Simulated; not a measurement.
# Ionising tantalum step by step, Ta to Ta¹⁸⁺

Wanted: the ionisation ladder of tantalum and its errors against NIST. Each value is a difference of total energies (Δ-SCF).

Program: a radial shooting solver on a logarithmic mesh, Libxc functionals. Level of theory: Dirac Kohn-Sham, BLYP, spin-unpolarised, spherical densities, finite nucleus; open shells fill j = l - 1/2 first. These are calculated values, not measurements, unless marked.

## Step 1: Starting point

- element: tantalum (Z = 73)
- charges: 0 to 18
- first configuration: [Xe] 4f14 5d3 6s2
- last configuration: [Kr] 4d10 4f9

## Step 2: Ta, [Xe] 4f14 5d3 6s2

The run's settings:

```text
Z 73
configuration [Xe] 4f14 5d3 6s2
relativity Dirac
functional b88,lyp
spin unpolarised
j_filling energy
nucleus finite rms 5.3507 fm
c 137.035999084
```

## Step 3: Ta⁺, [Xe] 4f14 5d3 6s1

Changes since step 2:

```diff
@@ -1,3 +1,3 @@
 Z 73
-configuration [Xe] 4f14 5d3 6s2
+configuration [Xe] 4f14 5d3 6s1
 relativity Dirac
```

## Step 4: Ta²⁺, [Xe] 4f14 5d3

Changes since step 3:

```diff
@@ -1,3 +1,3 @@
 Z 73
-configuration [Xe] 4f14 5d3 6s1
+configuration [Xe] 4f14 5d3 6s0 6p0
 relativity Dirac
```

## Step 5: Ta³⁺, [Xe] 4f14 5d2

Changes since step 4:

```diff
@@ -1,3 +1,3 @@
 Z 73
-configuration [Xe] 4f14 5d3 6s0 6p0
+configuration [Xe] 4f14 5d2
 relativity Dirac
```

## Step 6: Ta⁴⁺, [Xe] 4f14 5d1

Changes since step 5:

```diff
@@ -1,3 +1,3 @@
 Z 73
-configuration [Xe] 4f14 5d2
+configuration [Xe] 4f14 5d1
 relativity Dirac
```

## Step 7: Ta⁵⁺, [Xe] 4f14

Changes since step 6:

```diff
@@ -1,3 +1,3 @@
 Z 73
-configuration [Xe] 4f14 5d1
+configuration [Xe] 4f14
 relativity Dirac
```

## Step 8: Ta⁶⁺, [Xe] 4f13

Changes since step 7:

```diff
@@ -1,3 +1,3 @@
 Z 73
-configuration [Xe] 4f14
+configuration [Xe] 4f13
 relativity Dirac
```

## Step 9: Ta⁷⁺, [Kr] 4d10 4f13 5s2 5p5

Changes since step 8:

```diff
@@ -1,3 +1,3 @@
 Z 73
-configuration [Xe] 4f13
+configuration [Kr] 4d10 4f13 5s2 5p5
 relativity Dirac
```

## Step 10: Ta⁸⁺, [Kr] 4d10 4f13 5s2 5p4

Changes since step 9:

```diff
@@ -1,3 +1,3 @@
 Z 73
-configuration [Kr] 4d10 4f13 5s2 5p5
+configuration [Kr] 4d10 4f13 5s2 5p4
 relativity Dirac
```

## Step 11: Ta⁹⁺, [Kr] 4d10 4f13 5s2 5p3

Changes since step 10:

```diff
@@ -1,3 +1,3 @@
 Z 73
-configuration [Kr] 4d10 4f13 5s2 5p4
+configuration [Kr] 4d10 4f13 5s2 5p3
 relativity Dirac
```

## Step 12: Ta¹⁰⁺, [Kr] 4d10 4f13 5s2 5p2

Changes since step 11:

```diff
@@ -1,3 +1,3 @@
 Z 73
-configuration [Kr] 4d10 4f13 5s2 5p3
+configuration [Kr] 4d10 4f13 5s2 5p2 6s0 5d0
 relativity Dirac
```

## Step 13: Ta¹¹⁺, [Kr] 4d10 4f13 5s2 5p1

Changes since step 12:

```diff
@@ -1,3 +1,3 @@
 Z 73
-configuration [Kr] 4d10 4f13 5s2 5p2 6s0 5d0
+configuration [Kr] 4d10 4f13 5s2 5p1
 relativity Dirac
```

## Step 14: Ta¹²⁺, [Kr] 4d10 4f13 5s2

Changes since step 13:

```diff
@@ -1,3 +1,3 @@
 Z 73
-configuration [Kr] 4d10 4f13 5s2 5p1
+configuration [Kr] 4d10 4f13 5s2
 relativity Dirac
```

## Step 15: Ta¹³⁺, [Kr] 4d10 4f12 5s2

Changes since step 14:

```diff
@@ -1,3 +1,3 @@
 Z 73
-configuration [Kr] 4d10 4f13 5s2
+configuration [Kr] 4d10 4f12 5s2
 relativity Dirac
```

## Step 16: Ta¹⁴⁺, [Kr] 4d10 4f11 5s2

Changes since step 15:

```diff
@@ -1,3 +1,3 @@
 Z 73
-configuration [Kr] 4d10 4f12 5s2
+configuration [Kr] 4d10 4f11 5s2
 relativity Dirac
```

## Step 17: Ta¹⁵⁺, [Kr] 4d10 4f11 5s1

Changes since step 16:

```diff
@@ -1,3 +1,3 @@
 Z 73
-configuration [Kr] 4d10 4f11 5s2
+configuration [Kr] 4d10 4f11 5s1 5p0 6s0
 relativity Dirac
```

## Step 18: Ta¹⁶⁺, [Kr] 4d10 4f11

Changes since step 17:

```diff
@@ -1,3 +1,3 @@
 Z 73
-configuration [Kr] 4d10 4f11 5s1 5p0 6s0
+configuration [Kr] 4d10 4f11
 relativity Dirac
```

## Step 19: Ta¹⁷⁺, [Kr] 4d10 4f10

Changes since step 18:

```diff
@@ -1,3 +1,3 @@
 Z 73
-configuration [Kr] 4d10 4f11
+configuration [Kr] 4d10 4f10 5s0 5p0
 relativity Dirac
```

## Step 20: Ta¹⁸⁺, [Kr] 4d10 4f9

Changes since step 19:

```diff
@@ -1,3 +1,3 @@
 Z 73
-configuration [Kr] 4d10 4f10 5s0 5p0
+configuration [Kr] 4d10 4f9 5s0 5p0
 relativity Dirac
```

**Question.** What will these runs give? Wanted: for each run, species; configuration; Δ-SCF; −ε(HOMO); NIST; error.

As calculated:

| species | configuration | Δ-SCF (eV) | −ε(HOMO) (eV) | NIST (eV) | error (%) |
| --- | --- | --- | --- | --- | --- |
| Ta | [Xe] 4f14 5d3 6s2 | 8.298 | 3.602 | 7.550 (exp.) | +9.9 |
| Ta⁺ | [Xe] 4f14 5d3 6s1 | 14.943 | 10.571 | 16.2 (semi-emp.) | -7.8 |
| Ta²⁺ | [Xe] 4f14 5d3 | 23.850 | 18.494 | 23 (theory) | +3.2 |
| Ta³⁺ | [Xe] 4f14 5d2 | 35.421 | 29.433 | 35 (theory) | +1.2 |
| Ta⁴⁺ | [Xe] 4f14 5d1 | 48.093 | 41.591 | 48.27 (semi-emp.) | -0.4 |
| Ta⁵⁺ | [Xe] 4f14 | 93.931 | 81.074 | 94.01 (semi-emp.) | -0.1 |
| Ta⁶⁺ | [Xe] 4f13 | 120.28 | 107.12 | 119 (theory) | +1.1 |
| Ta⁷⁺ | [Kr] 4d10 4f13 5s2 5p5 | 138.32 | 127.21 | 139 (theory) | -0.5 |
| Ta⁸⁺ | [Kr] 4d10 4f13 5s2 5p4 | 156.81 | 147.49 | 159 (theory) | -1.4 |
| Ta⁹⁺ | [Kr] 4d10 4f13 5s2 5p3 | 175.73 | 166.20 | 180 (theory) | -2.4 |
| Ta¹⁰⁺ | [Kr] 4d10 4f13 5s2 5p2 | 207.74 | 191.39 | 213 (theory) | -2.5 |
| Ta¹¹⁺ | [Kr] 4d10 4f13 5s2 5p1 | 228.49 | 214.86 | 235 (theory) | -2.8 |
| Ta¹²⁺ | [Kr] 4d10 4f13 5s2 | 255.40 | 238.91 | 262 (theory) | -2.5 |
| Ta¹³⁺ | [Kr] 4d10 4f12 5s2 | 289.41 | 272.16 | 304 (theory) | -4.8 |
| Ta¹⁴⁺ | [Kr] 4d10 4f11 5s2 | 334.39 | 306.91 | 338 (theory) | -1.1 |
| Ta¹⁵⁺ | [Kr] 4d10 4f11 5s1 | 357.90 | 333.92 | 363 (theory) | -1.4 |
| Ta¹⁶⁺ | [Kr] 4d10 4f11 | 380.13 | 361.41 | 396 (theory) | -4.0 |
| Ta¹⁷⁺ | [Kr] 4d10 4f10 | 418.46 | 399.07 | 439 (theory) | -4.7 |

**Reading.** Reference values: NIST Atomic Spectra Database (exp. measured, semi-emp. semi-empirical, theory a theoretical value adopted there). The steepest step, after dividing by the final charge, comes at Ta⁵⁺ in [Xe] 4f14, where the value goes from 48.093 to 93.931 eV. There the highest level belongs to another shell. Against the measured or semi-empirical entries the Δ-SCF values err by +0.4 % on average (signed), at worst +9.9 % (Ta). Minus the highest eigenvalue gives 43 to 95 % of the Δ-SCF value along the ladder. Spin polarisation and multiplet splitting are left out, so open shells lie too high by an amount that depends on their filling.

**Sources of the measured values.**

NIST Atomic Spectra Database reports: ionisation energy of Ta 7.54957 eV.

Cost: 19 timed runs behind this took 0.11 to 2.8 s of wall time each (median 0.14 s), on one thread (processor not recorded).
